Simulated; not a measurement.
# ZrO2: the cost of one run

Method: DFT PBEsol, scalar-relativistic, plane waves, PAW.

17 further runs of the same task are left out: 17 set aside as unsound or not needed.

### Step 1. Starting point

Symmetry: I4_1/amd, No. 141, tetragonal system. Conventional cell: a = 3.999 Å, b = 3.999 Å, c = 10.649 Å, α = 90.00°, β = 90.00°, γ = 90.00°. Around Zr (site symmetry -4m2) lie 6 O at 2.07 to 2.14 Å. O (site symmetry 2mm) is surrounded by 3 Zr at 2.07 to 2.14 Å.

Structure file:

```xyz
6
Lattice="-1.9995 1.9995 5.3245 1.9995 -1.9995 5.3245 1.9995 1.9995 -5.3245" Properties=species:S:1:pos:R:3 pbc="T T T"
Zr    0.0000    0.0000    0.0000
Zr    0.0000    1.9995    2.6622
O     0.0000    0.0000    8.5043
O     0.0000    0.0000    2.1447
O     0.0000    1.9995    4.8069
O     0.0000    1.9995    0.5175
```

It goes back to an entry of the Materials Project, which need not be the stable form.

It is the result of an earlier relaxation at this level (volume 14.19 Å³/atom; gap on the mesh: 3.90 eV).

### Step 2. Plan of the line

The energy is mapped over two homogeneous strains (x along [1 0 0], y along [0 1 0], z along [0 0 1] of the conventional cell).

First coordinate, normal strain along x: 7 values from −4.00 %. Second coordinate, normal strain along z: 7 values from −7.00 %.

Nothing else is relaxed (fractional coordinates fixed). Energies count from the relaxed crystal. Points are written as (first, second).

### Step 3. Point (−4.00 %, −7.00 %)

input.yaml

```yaml
crystal:
  lattice:
    - [-1.9194768167, 1.9994550174, 4.9517827452]
    - [1.9194768167, -1.9994550174, 4.9517827452]
    - [1.9194768167, 1.9994550174, -4.9517827452]
  atoms:
    - { symbol: Zr, position: [0.0, 0.0, 0.0] }
    - { symbol: Zr, position: [0.75, 0.25, 0.5] }
    - { symbol: O, position: [0.7986006751, 0.7986006751, 0.0] }
    - { symbol: O, position: [0.2013993249, 0.2013993249, 0.0] }
    - { symbol: O, position: [0.9513993249, 0.4513993249, 0.5] }
    - { symbol: O, position: [0.5486006751, 0.0486006751, 0.5] }
basis:
  ecutwfc: 520.0
kpoints:
  mp_grid: { grid: [8, 8, 8] }
hamiltonian:
  xc: pbesol
  pseudopotentials: { kind: paw }
scf:
  occupations: { method: gaussian, width: 0.05 }
output:
  forces: true
  stress: true
  eigenvalues: true
```

Run with:

```console
> dft run input.yaml --threads 2 --pin off --max-ram 4096MiB --backend cpu --events-out ev --progress --plain --runs-dir out
```

Q: Estimate wall time and peak memory on 2 threads of Arm Neoverse N1, shared host.

About 15 s, with a peak of 0.5 GiB.
